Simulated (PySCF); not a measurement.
# From one method to the next for PAt (triplet)

What do other methods print for PAt (triplet)?

Computed with PySCF 2.14.0. Level: method and basis as typed in the scripts.

4 further runs of the same task are left out: 2 for a known fault of the program, 2 that didn't finish.

## Step 1: The starting structure

PAt (triplet): 2 atoms, charge 0, spin multiplicity 3.

Bond lengths: P1–At2 2.490 Å.

## Step 2: Base script

input.py

```python
from pyscf import gto, dft

mol = gto.M(
    atom='P 0 0 0; At 0 0 2.49',
    basis='x2c-svpall',
    charge=0,
    spin=2,
    verbose=4,
)
mf = dft.UKS(mol, xc='mn15l')
mf = mf.sfx2c1e()
mf.kernel()
mf.analyze()
print('orbital energies (hartree):', [e[max(0, n-3):n+3].round(4) for e, n in zip(mf.mo_energy, mol.nelec)])
```

Run with:

```
$ OMP_NUM_THREADS=1 python input.py
```

The program printed:

```text
PySCF version 2.14.0

[INPUT] verbose = 4
[INPUT] num. atoms = 2
[INPUT] num. electrons = 100
[INPUT] charge = 0
[INPUT] spin (= nelec alpha-beta = 2S) = 2
[INPUT] symmetry False subgroup None
[INPUT] Mole.unit = angstrom
[INPUT] Symbol           X                Y                Z      unit          X                Y                Z       unit  Magmom
[INPUT]  1 P      0.000000000000   0.000000000000   0.000000000000 AA    0.000000000000   0.000000000000   0.000000000000 Bohr   0.0
[INPUT]  2 At     0.000000000000   0.000000000000   2.490000000000 AA    0.000000000000   0.000000000000   4.705418050167 Bohr   0.0

nuclear repulsion = 270.964234507229
number of shells = 7
number of NR pGTOs = 218
number of NR cGTOs = 80
basis = x2c-svpall
ecp = {}

******** <class 'pyscf.x2c.sfx2c1e.sfX2C1eUKS'> ********
method = sfX2C1eUKS
initial guess = minao
damping factor = 0
level_shift factor = 0
DIIS = <class 'pyscf.scf.diis.CDIIS'>
diis_start_cycle = 1
diis_space = 8
diis_damp = 0
SCF conv_tol = 1e-09
SCF conv_tol_grad = None
SCF max_cycles = 50
direct_scf = True
direct_scf_tol = 1e-13
number electrons alpha = 51  beta = 49
XC library pyscf.dft.libxc version 7.0.0
    S. Lehtola, C. Steigemann, M. J.T. Oliveira, and M. A.L. Marques.,  SoftwareX 7, 1–5 (2018)
XC functionals = mn15l
    H. S. Yu, X. He, and D. G. Truhlar.,  J. Chem. Theory Comput. 12, 1280-1293 (2016)
    H. S. Yu, X. He, and D. G. Truhlar.,  J. Chem. Theory Comput. 12, 1280-1293 (2016)
radial grids:
    Treutler-Ahlrichs [JCP 102, 346 (1995); DOI:10.1063/1.469408] (M4) radial grids

becke partition: Becke, JCP 88, 2547 (1988); DOI:10.1063/1.454033
pruning grids: <function nwchem_prune>
grids dens level: 3
symmetrized grids: False
atomic radii adjust function: <function treutler_atomic_radii_adjust>
small_rho_cutoff = 0

******** <class 'pyscf.x2c.sfx2c1e.SpinFreeX2CHelper'> ********
approx = 1e
xuncontract = 1
Set gradient conv threshold to 3.16228e-05
tot grids = 43192
init E= -23232.033566756
[... the frontier-level lines of each cycle are left out ...]

cycle= 1 E= -23232.3680413977  delta_E= -0.334  |g|=  0.2  |ddm|= 1.45
cycle= 2 E= -23232.3501462521  delta_E= 0.0179  |g|= 0.227  |ddm|= 0.545
cycle= 3 E= -23232.3722153072  delta_E= -0.0221  |g|= 0.114  |ddm|= 0.531
cycle= 4 E= -23232.3823192764  delta_E= -0.0101  |g|= 0.0222  |ddm|= 0.217
cycle= 5 E= -23232.3827057511  delta_E= -0.000386  |g|= 0.00487  |ddm|= 0.0382
cycle= 6 E= -23232.3827179204  delta_E= -1.22e-05  |g|= 0.00192  |ddm|= 0.0117
cycle= 7 E= -23232.3827203376  delta_E= -2.42e-06  |g|= 0.00076  |ddm|= 0.00455
cycle= 8 E= -23232.3827209578  delta_E= -6.2e-07  |g|= 7.32e-05  |ddm|= 0.00176
cycle= 9 E= -23232.3827209636  delta_E= -5.86e-09  |g|= 1.8e-05  |ddm|= 0.000203
cycle= 10 E= -23232.3827209639  delta_E= -2.8e-10  |g|= 3.29e-06  |ddm|= 3.51e-05
Extra cycle  E= -23232.3827209639  delta_E= -1.09e-11  |g|= 3.74e-06  |ddm|= 1.41e-05
converged SCF energy = -23232.3827209639  <S^2> = 2.0118226  2S+1 = 3.0078714
**** SCF Summaries ****
Total Energy =                      -23232.382720963920292
Nuclear Repulsion Energy =             270.964234507228866
One-electron Energy =               -32231.529815483929269
Two-electron Energy =                 8728.182860012781020
Two-electron Coulomb Energy =         9184.964747560263277
DFT Exchange-Correlation Energy =     -456.781887547481688
**** MO energy ****
                             alpha | beta                alpha | beta
MO #1   energy= -3526.79242679186  | -3526.79225181272  occ= 1 | 1
MO #2   energy= -638.137374909028  | -638.137140887704  occ= 1 | 1
MO #3   energy= -545.739574004559  | -545.739475490813  occ= 1 | 1
MO #4   energy= -545.738449334561  | -545.738203535009  occ= 1 | 1
MO #5   energy= -545.738449334557  | -545.738203535005  occ= 1 | 1
MO #6   energy= -155.594804576234  | -155.594732540689  occ= 1 | 1
MO #7   energy= -129.461131238309  | -129.461019215087  occ= 1 | 1
MO #8   energy= -129.458522778646  | -129.458472334451  occ= 1 | 1
MO #9   energy= -129.458522778634  | -129.458472334438  occ= 1 | 1
MO #10  energy= -102.500468440771  | -102.500398889016  occ= 1 | 1
MO #11  energy= -102.499835389756  | -102.499740296153  occ= 1 | 1
MO #12  energy= -102.499835389751  | -102.499740296148  occ= 1 | 1
MO #13  energy= -102.498180199779  | -102.498093022802  occ= 1 | 1
MO #14  energy= -102.498180146551  | -102.498092969888  occ= 1 | 1
MO #15  energy= -77.0914611742367  | -77.08056317899    occ= 1 | 1
MO #16  energy= -36.6261995210211  | -36.6261579637961  occ= 1 | 1
MO #17  energy= -28.0286494178483  | -28.0285778109767  occ= 1 | 1
MO #18  energy= -28.0233487087644  | -28.0231684210811  occ= 1 | 1
MO #19  energy= -28.0233487087488  | -28.0231684210656  occ= 1 | 1
MO #20  energy= -18.0369122813199  | -18.0367982943194  occ= 1 | 1
MO #21  energy= -18.0353850879759  | -18.0352310909968  occ= 1 | 1
MO #22  energy= -18.0353850879404  | -18.0352310909607  occ= 1 | 1
MO #23  energy= -18.0316466602035  | -18.031284638004   occ= 1 | 1
MO #24  energy= -18.0316448173472  | -18.0312827934419  occ= 1 | 1
MO #25  energy= -7.17516335301329  | -7.17503886234503  occ= 1 | 1
MO #26  energy= -7.17455797116884  | -7.17438716976743  occ= 1 | 1
MO #27  energy= -7.17455797115811  | -7.17438716975639  occ= 1 | 1
MO #28  energy= -7.17278084666247  | -7.17247493809511  occ= 1 | 1
MO #29  energy= -7.17277402040555  | -7.17246821037057  occ= 1 | 1
MO #30  energy= -7.16992833577999  | -7.16941039861243  occ= 1 | 1
MO #31  energy= -7.16992833577073  | -7.1694103986031   occ= 1 | 1
MO #32  energy= -7.04589949588369  | -7.04543936249032  occ= 1 | 1
MO #33  energy= -6.6253553462933   | -6.62188182952963  occ= 1 | 1
MO #34  energy= -4.70872946177198  | -4.70245646583897  occ= 1 | 1
MO #35  energy= -4.70702633566301  | -4.69653634426741  occ= 1 | 1
MO #36  energy= -4.70702633562213  | -4.69653634422816  occ= 1 | 1
MO #37  energy= -4.47995608553516  | -4.47995161474621  occ= 1 | 1
MO #38  energy= -4.46699155993706  | -4.46631959077864  occ= 1 | 1
MO #39  energy= -4.46699155989955  | -4.46631959074025  occ= 1 | 1
MO #40  energy= -1.51740309810301  | -1.51724249662873  occ= 1 | 1
MO #41  energy= -1.51228952787149  | -1.51165152229438  occ= 1 | 1
MO #42  energy= -1.51228952783825  | -1.51165152226175  occ= 1 | 1
MO #43  energy= -1.50128683893409  | -1.49884560046716  occ= 1 | 1
MO #44  energy= -1.50128458572824  | -1.49884332114069  occ= 1 | 1
MO #45  energy= -0.746526625865513 | -0.736633918836179 occ= 1 | 1
MO #46  energy= -0.554508710670953 | -0.481829024300937 occ= 1 | 1
MO #47  energy= -0.312833918597621 | -0.281568957087475 occ= 1 | 1
MO #48  energy= -0.276036255853428 | -0.24912441707068  occ= 1 | 1
MO #49  energy= -0.276036255767039 | -0.249124416942862 occ= 1 | 1
MO #50  energy= -0.199106914440699 | -0.119377044360698 occ= 1 | 0
MO #51  energy= -0.199106914312113 | -0.119377044299253 occ= 1 | 0
MO #52  energy= -0.0756850227180417 | -0.0446202754179064 occ= 0 | 0
MO #53  energy= 0.228682777512748  | 0.255340915565004  occ= 0 | 0
MO #54  energy= 0.297373626260962  | 0.322147033897037  occ= 0 | 0
MO #55  energy= 0.297373626291448  | 0.322147033925349  occ= 0 | 0
MO #56  energy= 0.339910503667858  | 0.354154735488318  occ= 0 | 0
MO #57  energy= 0.339917396278024  | 0.354159600467     occ= 0 | 0
MO #58  energy= 0.340378228126684  | 0.37350982449246   occ= 0 | 0
MO #59  energy= 0.356601698738134  | 0.384003572114225  occ= 0 | 0
MO #60  energy= 0.50927612268646   | 0.580662718278534  occ= 0 | 0
MO #61  energy= 0.509280750023998  | 0.58066271848312   occ= 0 | 0
MO #62  energy= 0.545399521246608  | 0.610331556795086  occ= 0 | 0
MO #63  energy= 0.545399521312784  | 0.650040391047678  occ= 0 | 0
MO #64  energy= 0.562962766061426  | 0.65004039108619   occ= 0 | 0
MO #65  energy= 0.562962766228541  | 0.682928328933298  occ= 0 | 0
MO #66  energy= 0.59191110701324   | 0.682960291607318  occ= 0 | 0
MO #67  energy= 0.702467094505558  | 0.762325939335357  occ= 0 | 0
MO #68  energy= 0.702467094597558  | 0.772129529422788  occ= 0 | 0
MO #69  energy= 0.751909876855331  | 0.772129529458238  occ= 0 | 0
MO #70  energy= 0.987134012577262  | 1.03000710625186   occ= 0 | 0
MO #71  energy= 2.16918627933688   | 2.16929077660958   occ= 0 | 0
MO #72  energy= 2.16918627935061   | 2.16929077662338   occ= 0 | 0
MO #73  energy= 2.17377901998719   | 2.17380919333569   occ= 0 | 0
MO #74  energy= 2.17379713399498   | 2.1738276705809    occ= 0 | 0
MO #75  energy= 2.17959960877982   | 2.18006605792366   occ= 0 | 0
MO #76  energy= 2.18327536034441   | 2.18339389406547   occ= 0 | 0
MO #77  energy= 2.18327536035734   | 2.18339389407841   occ= 0 | 0
MO #78  energy= 4.56836640405977   | 4.57327679408536   occ= 0 | 0
MO #79  energy= 4.5683664040936    | 4.57327679412155   occ= 0 | 0
MO #80  energy= 4.61531759673215   | 4.61402175955267   occ= 0 | 0

To work with the spin densities directly, `use mulliken_meta_spin()` only printing them here.

 ** Mulliken spin pop alpha/beta on meta-lowdin orthogonal AOs **
 ** Mulliken Spin Density (per AO)  **
spin_pop of  0 P 1s        0.00000
spin_pop of  0 P 2s        0.00012
spin_pop of  0 P 3s        0.00916
spin_pop of  0 P 4s       -0.00093
spin_pop of  0 P 2px       0.00007
spin_pop of  0 P 2py       0.00007
spin_pop of  0 P 2pz       0.00001
spin_pop of  0 P 3px       0.87904
spin_pop of  0 P 3py       0.87904
spin_pop of  0 P 3pz       0.07202
spin_pop of  0 P 4px       0.00032
spin_pop of  0 P 4py       0.00032
spin_pop of  0 P 4pz       0.00036
spin_pop of  0 P 3dxy      0.00000
spin_pop of  0 P 3dyz      0.00063
spin_pop of  0 P 3dz^2     0.00089
spin_pop of  0 P 3dxz      0.00063
spin_pop of  0 P 3dx2-y2    0.00000
spin_pop of  1 At 1s        0.00000
spin_pop of  1 At 2s        0.00000
spin_pop of  1 At 3s        0.00000
spin_pop of  1 At 4s       -0.00000
spin_pop of  1 At 5s        0.00000
spin_pop of  1 At 6s        0.00125
spin_pop of  1 At 7s        0.00013
spin_pop of  1 At 2px       0.00000
spin_pop of  1 At 2py       0.00000
spin_pop of  1 At 2pz      -0.00000
spin_pop of  1 At 3px       0.00000
spin_pop of  1 At 3py       0.00000
spin_pop of  1 At 3pz      -0.00000
spin_pop of  1 At 4px       0.00000
spin_pop of  1 At 4py       0.00000
spin_pop of  1 At 4pz      -0.00000
spin_pop of  1 At 5px      -0.00000
spin_pop of  1 At 5py      -0.00000
spin_pop of  1 At 5pz       0.00000
spin_pop of  1 At 6px       0.11908
spin_pop of  1 At 6py       0.11908
spin_pop of  1 At 6pz      -0.08299
spin_pop of  1 At 7px       0.00011
spin_pop of  1 At 7py       0.00011
spin_pop of  1 At 7pz       0.00031
spin_pop of  1 At 8px       0.00001
spin_pop of  1 At 8py       0.00001
spin_pop of  1 At 8pz       0.00001
spin_pop of  1 At 3dxy     -0.00000
spin_pop of  1 At 3dyz      0.00000
spin_pop of  1 At 3dz^2     0.00000
spin_pop of  1 At 3dxz      0.00000
spin_pop of  1 At 3dx2-y2   -0.00000
spin_pop of  1 At 4dxy     -0.00000
spin_pop of  1 At 4dyz     -0.00000
spin_pop of  1 At 4dz^2    -0.00000
spin_pop of  1 At 4dxz     -0.00000
spin_pop of  1 At 4dx2-y2   -0.00000
spin_pop of  1 At 5dxy     -0.00002
spin_pop of  1 At 5dyz     -0.00000
spin_pop of  1 At 5dz^2    -0.00001
spin_pop of  1 At 5dxz     -0.00000
spin_pop of  1 At 5dx2-y2   -0.00002
spin_pop of  1 At 6dxy      0.00002
spin_pop of  1 At 6dyz      0.00073
spin_pop of  1 At 6dz^2    -0.00034
spin_pop of  1 At 6dxz      0.00073
spin_pop of  1 At 6dx2-y2    0.00002
spin_pop of  1 At 4f-3     -0.00000
spin_pop of  1 At 4f-2     -0.00000
spin_pop of  1 At 4f-1     -0.00000
spin_pop of  1 At 4f+0     -0.00000
spin_pop of  1 At 4f+1     -0.00000
spin_pop of  1 At 4f+2     -0.00000
spin_pop of  1 At 4f+3     -0.00000
spin_pop of  1 At 5f-3      0.00000
spin_pop of  1 At 5f-2      0.00000
spin_pop of  1 At 5f-1      0.00002
spin_pop of  1 At 5f+0      0.00000
spin_pop of  1 At 5f+1      0.00002
spin_pop of  1 At 5f+2      0.00000
spin_pop of  1 At 5f+3      0.00000
 ** Mulliken Spin Density (per atom)  **
spin density of  0 P =      1.84173
spin density of  1 At =      0.15827
 ** Mulliken pop alpha/beta on meta-lowdin orthogonal AOs **
 ** Mulliken pop       alpha | beta **
pop of  0 P 1s        1.00000 | 1.00000
pop of  0 P 2s        0.99973 | 0.99961
pop of  0 P 3s        0.97191 | 0.96275
pop of  0 P 4s        0.00195 | 0.00288
pop of  0 P 2px       0.99998 | 0.99992
pop of  0 P 2py       0.99998 | 0.99992
pop of  0 P 2pz       0.99995 | 0.99993
pop of  0 P 3px       0.99707 | 0.11803
pop of  0 P 3py       0.99707 | 0.11803
pop of  0 P 3pz       0.47984 | 0.40782
pop of  0 P 4px       0.00042 | 0.00010
pop of  0 P 4py       0.00042 | 0.00010
pop of  0 P 4pz       0.00119 | 0.00083
pop of  0 P 3dxy      0.00000 | 0.00000
pop of  0 P 3dyz      0.00170 | 0.00107
pop of  0 P 3dz^2     0.00535 | 0.00446
pop of  0 P 3dxz      0.00170 | 0.00107
pop of  0 P 3dx2-y2    0.00000 | 0.00000
pop of  1 At 1s        1.00000 | 1.00000
pop of  1 At 2s        1.00000 | 1.00000
pop of  1 At 3s        1.00000 | 1.00000
pop of  1 At 4s        0.99999 | 0.99999
pop of  1 At 5s        1.00000 | 1.00000
pop of  1 At 6s        0.97299 | 0.97174
pop of  1 At 7s        0.00106 | 0.00093
pop of  1 At 2px       1.00000 | 1.00000
pop of  1 At 2py       1.00000 | 1.00000
pop of  1 At 2pz       1.00000 | 1.00000
pop of  1 At 3px       1.00000 | 1.00000
pop of  1 At 3py       1.00000 | 1.00000
pop of  1 At 3pz       1.00000 | 1.00000
pop of  1 At 4px       0.99995 | 0.99995
pop of  1 At 4py       0.99995 | 0.99995
pop of  1 At 4pz       0.99994 | 0.99994
pop of  1 At 5px       0.99999 | 1.00000
pop of  1 At 5py       0.99999 | 1.00000
pop of  1 At 5pz       0.99999 | 0.99999
pop of  1 At 6px       0.99856 | 0.87947
pop of  1 At 6py       0.99856 | 0.87947
pop of  1 At 6pz       0.56130 | 0.64429
pop of  1 At 7px       0.00013 | 0.00001
pop of  1 At 7py       0.00013 | 0.00001
pop of  1 At 7pz       0.00167 | 0.00136
pop of  1 At 8px       0.00007 | 0.00006
pop of  1 At 8py       0.00007 | 0.00006
pop of  1 At 8pz       0.00006 | 0.00006
pop of  1 At 3dxy      1.00000 | 1.00000
pop of  1 At 3dyz      1.00000 | 1.00000
pop of  1 At 3dz^2     1.00000 | 1.00000
pop of  1 At 3dxz      1.00000 | 1.00000
pop of  1 At 3dx2-y2    1.00000 | 1.00000
pop of  1 At 4dxy      0.99999 | 0.99999
pop of  1 At 4dyz      0.99999 | 0.99999
pop of  1 At 4dz^2     0.99998 | 0.99998
pop of  1 At 4dxz      0.99999 | 0.99999
pop of  1 At 4dx2-y2    0.99999 | 0.99999
pop of  1 At 5dxy      0.99995 | 0.99997
pop of  1 At 5dyz      0.99995 | 0.99995
pop of  1 At 5dz^2     0.99988 | 0.99989
pop of  1 At 5dxz      0.99995 | 0.99995
pop of  1 At 5dx2-y2    0.99995 | 0.99997
pop of  1 At 6dxy      0.00006 | 0.00004
pop of  1 At 6dyz      0.00218 | 0.00145
pop of  1 At 6dz^2     0.00318 | 0.00352
pop of  1 At 6dxz      0.00218 | 0.00145
pop of  1 At 6dx2-y2    0.00006 | 0.00004
pop of  1 At 4f-3      0.99994 | 0.99994
pop of  1 At 4f-2      0.99994 | 0.99994
pop of  1 At 4f-1      0.99994 | 0.99994
pop of  1 At 4f+0      0.99994 | 0.99994
pop of  1 At 4f+1      0.99994 | 0.99994
pop of  1 At 4f+2      0.99994 | 0.99994
pop of  1 At 4f+3      0.99994 | 0.99994
pop of  1 At 5f-3      0.00006 | 0.00006
pop of  1 At 5f-2      0.00006 | 0.00006
pop of  1 At 5f-1      0.00008 | 0.00007
pop of  1 At 5f+0      0.00009 | 0.00009
pop of  1 At 5f+1      0.00008 | 0.00007
pop of  1 At 5f+2      0.00006 | 0.00006
pop of  1 At 5f+3      0.00006 | 0.00006
In total            51.00000 | 49.00000
 ** Mulliken atomic charges   ( Nelec_alpha | Nelec_beta ) **
charge of  0P =     -0.07481  (     8.45827      6.61654 )
charge of  1At =      0.07481  (    42.54173     42.38346 )
Dipole moment(X, Y, Z, Debye):  0.00000,  0.00000,  1.04505
orbital energies (hartree): [array([-0.276 , -0.1991, -0.1991, -0.0757,  0.2287,  0.2974]), array([-0.2816, -0.2491, -0.2491, -0.1194, -0.1194, -0.0446])]
```

Run time: 11 s. Hardware: 1 thread of Intel Xeon 6975P-C, shared host; peak memory 0.33 GiB.

It gives: E(SCF) = -23232.382721 Eh, 10 cycles, ⟨S²⟩ = 2.012, μ = 1.05 D.

The bond length is a typed value, not an optimised one. The triplet is typed in the script; nothing here shows that it is the ground state.

(Part 1 of 3 ends here.)
